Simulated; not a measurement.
# Os: stress in a strained cell, part 2 of 2

Os is deformed so: zz strain of +1 %. What stress and forces result, by LAPW, PAW and all-electron datasets made for the crystal?

DFT PBE; a database cell (COD). «Crystal datasets» are all-electron PAW datasets made for this crystal. Earlier steps stand in the parts before.

## Step 5: All-electron PAW on datasets made for the crystal

The input, input.yaml:

```yaml
crystal:
  lattice:
    - [2.7340999755, 0.0, 0.0]
    - [-1.3670499878, 2.3678000353, 0.0]
    - [0.0, 0.0, 4.362897]
  atoms:
    - { symbol: Os, position: [0.3333333333, 0.6666666667, 0.25] }
    - { symbol: Os, position: [0.6666666667, 0.3333333333, 0.75] }
kpoints:
  mp_grid: { grid: [15, 15, 9] }
scf:
  occupations: { method: fermi_dirac, width: 0.05 }
hamiltonian:
  xc: pbe
  pseudopotentials: { kind: all_electron, datasets: crystal }
output:
  forces: true
  stress: true
  eigenvalues: true
  efg: { contact_densities: true }
```

On the command line:

```console
$ dft run input.yaml --threads 1 --pin off --max-ram 3072MiB --backend cpu --events-out ev --progress --plain --runs-dir out
```

Standard output:

```text
hamiltonian.pseudopotentials.datasets: crystal makes datasets for this crystal and solves the spheres of its atoms anew in each pass: cutoff 320.0 eV, the density's 1280.0 eV; for an error of 0.50 meV an atom under PBE, 1.0 meV for the cell; an energy difference from a run of another recipe may be off by several times the error for the cell, under r2SCAN by more, where some 0.1 meV an atom stays at smaller errors; Os in spheres of 1.344 Å, 8 of its electrons in bands, 22 on its site; only band paths and densities of states list, in semicore columns, the levels of the semicore shells that are solved separately: 4f of Os, 5s of Os, 5p of Os
band count auto-derived: 13 (N_el = 16.0; filled up to band 8; 12 by the electrons, moments and atoms)
Os: output.efg is read without spin–orbit coupling, which moves field gradients at and beside such atoms by some per cent and up to a factor of two; PAW files take it under magnetization.noncollinear and magnetization.spin_orbit
Engine: dft
Pseudopotentials: kind: all_electron
Pseudopotential: Os, paw, valence charge 30, recommended cutoff 320 eV (normal), Koelling and Harmon's equation, gaussian nucleus
Functional definition: PBE
  parameter kappa = 0.804
  parameter beta = 0.06672455060314922
  exchange = pbe_x(kappa = kappa, mu = beta*pi^2/3)
  correlation = pbe_c(beta = beta)
Crystal: 2 atoms, lattice volume = 28.245 Å³
Basis set: ecut = 320 eV, 373 PW (Γ), exchange–correlation on 32×32×54 points (8 copies of the dense FFT grid, shifted against one another)
Bands: 13, of which v1, the nominal top of the filled ones, is band 8 counted from 1 (7 counted from 0)
Symmetry: 24 space group operations
Space group: P63/mmc (ITA 194), of the structure as read, at distance tolerance 3.0e-5 Å
k-points: 135 of 2025
Non-local potential: Os, projectors of the file, l = 0: 1, l = 1: 1, l = 2: 2
PAW form: soft (Blöchl's): semilocal exchange-correlation on the pseudo side does not see the compensation charge
PAW one-centre angular grid: Os, 590 points (default); XC on its mesh's 1811 points in the sphere
Initial density: superposition of atomic densities (neutral atoms: chi_scale 0, normalization atom)
Initial wavefunctions: pseudopotential atomic-orbital guess
Functional: x = pbe(κ = 0.804, μ = 0.2195149727645171), c = pbe(β = 0.06672455060314922)
iter 1 solved again at ethr=3.12e-2 eV; its pass at ethr=1.00e-1 eV (dr2=4.98e0 eV) is discarded
SCF iter   1: F=—  HF=-938853.355003 eV  |F-HF|=—  |Δ(HF+E_count)|=         —  Δρ=1.36e-1  dr2=5.14e0  ethr=3.12e-2  ⟨swp⟩=2.0  Hψ=10441  notcnv=0
preconditioner: auto → none  [metal: Δε(μ)=0.031 eV  Ē_g=8.467 eV  σ=0.050 eV  W_gap=0.15  n_scr=2 (ndim 8)  ℏωp=27.9 eV  f_vac=0.000  D(μ)=0.99/eV (n_scr^D=2)  sad-step TF]
SCF iter   2: F=—  HF=-938852.560223 eV  |F-HF|=—  |Δ(HF+E_count)|=   7.95e-1  Δρ=8.19e-2  dr2=1.88e0  ethr=3.12e-2  ⟨swp⟩=2.1  Hψ=3517  notcnv=0
iter 3 solved again at ethr=8.85e-4 eV; its pass at ethr=1.17e-2 eV (dr2=1.42e-1 eV) is discarded
SCF iter   3: F=—  HF=-938851.800292 eV  |F-HF|=—  |Δ(HF+E_count)|=   7.60e-1  Δρ=2.34e-2  dr2=1.43e-1  ethr=8.85e-4  ⟨swp⟩=2.1  Hψ=8372  notcnv=0  defer=1
SCF iter   4: F=—  HF=-938851.826724 eV  |F-HF|=—  |Δ(HF+E_count)|=   2.64e-2  Δρ=3.62e-3  dr2=3.30e-3  ethr=8.85e-4  ⟨swp⟩=3.2  Hψ=3949  notcnv=0
SCF iter   5: F=—  HF=-938851.828841 eV  |F-HF|=—  |Δ(HF+E_count)|=   2.12e-3  Δρ=2.54e-4  dr2=9.93e-6  ethr=2.06e-5  ⟨swp⟩=3.1  Hψ=5315  notcnv=0  defer=3
SCF iter   6: F=—  HF=-938851.829451 eV  |F-HF|=—  |Δ(HF+E_count)|=   6.10e-4  Δρ=1.34e-4  dr2=3.45e-6  ethr=6.20e-8  ⟨swp⟩=3.4  Hψ=5575  notcnv=0
SCF iter   7: F=—  HF=-938851.829450 eV  |F-HF|=—  |Δ(HF+E_count)|=   1.30e-6  Δρ=4.89e-5  dr2=5.57e-7  ethr=2.16e-8  ⟨swp⟩=3.0  Hψ=4002  notcnv=0
SCF iter   8: F=-938851.829450 eV  HF=-938851.829450 eV  |F-HF|=5.02e-8  |Δ(HF+E_count)|=   2.22e-7  Δρ=1.34e-5  dr2=4.72e-8  ethr=3.48e-9  ⟨swp⟩=2.0  Hψ=2882  notcnv=0
SCF 1 converged in 8 iterations: F = -938851.829457 eV  dr2 = 4.72e-8
  Residual-converged pass: ⟨swp⟩=4.0  Hψ=4254  notcnv=0  max |occ|·‖R‖ = 5.3e-6 eV (tolerance 5.3e-6 eV)  dr2=4.57e-8  dr2_onsite=2.98e-8  max |Δocc| = 3.4e-10
SCF converged after 8 iterations
Free energy (F): -938851.829457 eV
Harris-Foulkes:  -938851.829457 eV  (|F-HF|=5.02e-8)
Internal energy: -938851.820896 eV  (E = F + TS)
E sigma→0 (E₀):  -938851.825177 eV
Entropy (-TS):   -0.008561 eV (-4.280 meV/atom)
Past the cutoff: the bands carry plane waves up to 1.75 times it, of which those up to 1.5 times it add -0.000154 eV an atom, each by itself; the spheres take 0.000133 eV an atom off the energy for waves past 1.75 times it
By the cutoff:   a pressure is off by up to 0.006 GPa (1.2 times the spheres' own share and the shells' term, over an atom's volume, and 0.004 GPa: a bound that held against runs at twice the plane waves)
Past the cutoffs: a stress includes 0.0018 GPa for waves and charges beyond them, in addition to the slope of what the spheres take
In the spheres:  the bands' charges fall short by 3.7e-7 e at most (sound up to 1e-3), those of shells solved beside the bands by 8.4e-8 e (sound up to 5e-4)
Fermi energy:    32.364431 eV
--- Per-component energies (eV) ---
  The terms above E_closure are by the made datasets' own strengths, without shells solved beside the bands.
--- Forces (eV/Å), atoms counted from 1 ---
  atom   1  Os    -0.00000000    -0.00000000    -0.00000000
  atom   2  Os     0.00000000     0.00000000     0.00000000
  max |Σ_I F_I| component: 1.85e-17 eV/Å
--- Stress (GPa, compression-positive) ---
        6.061276      -0.000000       0.000000
       -0.000000       6.061276      -0.000000
        0.000000      -0.000000       0.597528
  P = ⅓ Tr σ = 4.2400 GPa (42.400 kbar)
  It holds what live shells' own plane waves past their cutoff add
--- PAW observables at the nuclei: V_zz in 10²¹ V/m², potentials from the cell's mean, atoms counted from 1 ---
  atom   1  Os V_zz =    -4.233719   η = 0.0000   by run symmetry: allowed
            electrostatic potential = -15469.620197 V   contact ρ = 10306064.221901 e/Å³
  atom   2  Os V_zz =    -4.233719   η = 0.0000   by run symmetry: allowed
            electrostatic potential = -15469.620197 V   contact ρ = 10306064.221901 e/Å³
--- Band table (eV; the first three rows and the last of 135) ---
  k-point 0: bands = ["21.5114", "24.6470", "29.3739", "29.3739", "29.5003", "30.1773", "30.1773", "30.9265", "30.9265", "32.2713", "34.0516"]
  k-point 1: bands = ["21.6622", "24.6635", "29.2897", "29.2897", "29.4155", "30.0835", "30.0835", "31.1428", "31.1428", "31.7817", "34.0661"]
  k-point 2: bands = ["22.0975", "24.6784", "29.1522", "29.1522", "29.1916", "29.8472", "29.8472", "30.6958", "31.6616", "31.6616", "34.0500"]
  k-point 134: bands = ["26.6188", "26.6188", "27.2722", "27.6441", "28.9697", "28.9697", "30.8687", "31.2344", "34.0257", "34.0257", "40.3311"]
```

It took 10 s on 1 thread of Intel Xeon 6975P-C (Granite Rapids), shared host; peak memory 0.64 GiB.

Read from it: pressure 4.24 GPa; no gap; Vzz Os1 -4.23 (η = 0.00) (10²¹ V/m²).

## Step 6: Stress and forces compared

Stress (GPa, compression positive):

```csv
method,xx,yy,zz,yz,xz,xy
LAPW,6.06,6.06,0.60,0.00,0.00,0.00
PAW,6.07,6.07,0.61,0.00,0.00,0.00
crystal datasets,6.06,6.06,0.60,0.00,0.00,0.00
```

| method | pressure (GPa) | Vzz Os1 (10²¹ V/m²) | SCF cycles, all passes |
| --- | --- | --- | --- |
| LAPW | 4.24 | – | 8 |
| PAW | 4.25 | -4.21 | 6 |
| crystal datasets | 4.24 | -4.23 | 8 |

## Step 7: Summary of results

The summary covers parts 1 to 2.

| quantity | value |
| --- | --- |
| pressure | LAPW 4.24, PAW 4.25, crystal datasets 4.24 GPa |
| largest shear or deviatoric stress (LAPW) | 3.64 GPa |

In words: The largest part of the stress beyond the pressure is 3.64 GPa in size, in the zz component; the atoms are carried along and not relaxed. No run of the undeformed cell stands beside it, so the pressure holds what the given cell had before the change. PAW: stress within 0.01 GPa of LAPW. Crystal datasets: stress within 0.01 GPa of LAPW. Spin-orbit coupling is left out, though the cell holds Os; in elements this heavy it can shift bands and gaps by tenths of an eV.
